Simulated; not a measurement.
# Ba3Y2Cu2Se2O5: from the listed structure to its properties

The task, for Ba3Y2Cu2Se2O5: relax cell and atoms.

Method: DFT PBE, scalar-relativistic, plane waves, PAW.

### Step 1. The starting structure

It takes space group I4/mmm (No. 139, tetragonal). Conventional cell: a = 4.390 Å, b = 4.390 Å, c = 27.474 Å, α = 90.00°, β = 90.00°, γ = 90.00°. Ba (site symmetry 4/mmm) is surrounded by 12 O at 3.10 to 3.29 Å. Ba (site symmetry 4mm) is surrounded by 4 O at 2.70 Å. Y (site symmetry 4mm) has 5 O at 2.10 to 2.22 Å as nearest neighbours. O (site symmetry 2mm) is surrounded by 2 Y at 2.22 Å and 2 Ba at 2.70 Å. O (site symmetry 4/mmm) is surrounded by 2 Y at 2.10 Å. Around Cu (site symmetry -4m2) lie 4 Se at 2.59 Å. Se (site symmetry 4mm) is surrounded by 4 Cu at 2.59 Å.

Structure file:

```xyz
14
Lattice="-2.1949 2.1949 13.7370 2.1949 -2.1949 13.7370 2.1949 2.1949 -13.7370" Properties=species:S:1:pos:R:3 pbc="T T T"
Ba    0.0000    0.0000   13.7370
Ba    0.0000    0.0000   17.7537
Ba    0.0000    0.0000    9.7203
Y     0.0000    0.0000    2.1045
Y     0.0000    0.0000   25.3695
O     2.1949    0.0000    2.4452
O     0.0000    2.1949   11.2918
O     0.0000    2.1949    2.4452
O     2.1949    0.0000   11.2918
O     0.0000    0.0000    0.0000
Cu    2.1949    0.0000    6.8685
Cu    0.0000    2.1949    6.8685
Se    0.0000    0.0000    5.5003
Se    0.0000    0.0000   21.9737
```

(A quick probe on a coarse mesh, which set the mesh and smearing, is not shown.)

### Step 3. A loose first relaxation

input.yaml

```yaml
crystal:
  lattice:
    - [-2.1949, 2.1949, 13.737]
    - [2.1949, -2.1949, 13.737]
    - [2.1949, 2.1949, -13.737]
  atoms:
    - { symbol: Ba, position: [0.5, 0.5, 0.0] }
    - { symbol: Ba, position: [0.6462, 0.6462, 0.0] }
    - { symbol: Ba, position: [0.3538, 0.3538, 0.0] }
    - { symbol: "Y", position: [0.0766, 0.0766, 0.0] }
    - { symbol: "Y", position: [0.9234, 0.9234, 0.0] }
    - { symbol: O, position: [0.089, 0.589, 0.5] }
    - { symbol: O, position: [0.911, 0.411, 0.5] }
    - { symbol: O, position: [0.589, 0.089, 0.5] }
    - { symbol: O, position: [0.411, 0.911, 0.5] }
    - { symbol: O, position: [0.0, 0.0, 0.0] }
    - { symbol: Cu, position: [0.25, 0.75, 0.5] }
    - { symbol: Cu, position: [0.75, 0.25, 0.5] }
    - { symbol: Se, position: [0.2002, 0.2002, 0.0] }
    - { symbol: Se, position: [0.7998, 0.7998, 0.0] }
basis:
  ecutwfc: 420
kpoints:
  mp_grid: { grid: [6, 6, 6] }
hamiltonian:
  xc: pbe
scf:
  occupations: { method: gaussian, width: 0.1 }
output:
  forces: true
  stress: true
  eigenvalues: true
relax:
  adjacent_minimum: "off"
  f_tol: 0.05
  max_steps: 80
  cell: { stress_tol: 0.5 }
```

Command:

```
$ dft run input.yaml --threads 4 --pin off --max-ram 10240MiB --backend cpu --events-out ev --progress --plain --runs-dir out
```

The session goes on with these runs: full relaxation.

Before running it: what results should come out? Wanted: relaxed cell; volume; formation energy.

**Answer**, as computed:

| quantity | value |
| --- | --- |
| relaxed cell (conventional) | a = 4.406 Å, b = 4.406 Å, c = 27.764 Å, α = 90.00°, β = 90.00°, γ = 90.00° |
| space group (0.01 Å) | I4/mmm (No. 139) |
| volume | 19.25 Å³/atom |
| formation energy (elements from runs with the same settings, not shown) | -2.33 eV/atom |

What this shows: The relaxed volume is 1.8 % larger than at the start. A measured lattice constant a of Ba3Y2Cu2Se2O5 is 4.3898 Å (powder; “Investigation of factors affecting the stability of compounds formed by isovalent substitution in layered oxychalcogenides, leading to identification of Ba3Sc2O5Cu2Se2, Ba3Y2O5Cu2S2, Ba3Sc2O5Ag2Se2 and Ba3In2O5Ag2Se2”, 2022, pmc:9558239); the calculated 4.406 Å misses it by +0.4 %. Measured lattice constant c of Ba3Y2Cu2Se2O5: 27.474 Å (powder; “Investigation of factors affecting the stability of compounds formed by isovalent substitution in layered oxychalcogenides, leading to identification of Ba3Sc2O5Cu2Se2, Ba3Y2O5Cu2S2, Ba3Sc2O5Ag2Se2 and Ba3In2O5Ag2Se2”, 2022, pmc:9558239). This calculation gives 27.764 Å (+1.1 %). That is the cell relaxed with PBE, without thermal expansion or zero-point motion.

**Sources of the measured values.**

“Investigation of factors affecting the stability of compounds formed by isovalent substitution in layered oxychalcogenides, leading to identification of Ba3Sc2O5Cu2Se2, Ba3Y2O5Cu2S2, Ba3Sc2O5Ag2Se2 and Ba3In2O5Ag2Se2”, 2022, pmc:9558239 reports, for a powder of Ba3Y2Cu2Se2O5: lattice constant a 4.3898 ± 0.0003 Å; lattice constant c 27.474 ± 0.002 Å.

Wall time of the runs with 14 atoms in the input: PBE single point, 13 s; PBE cell relaxation (2 runs), 2.7 to 7.5 min each. They ran on 4 threads of AMD EPYC (Zen 3). This isn't a like-for-like benchmark. The hosts were shared, and the program was a development build.
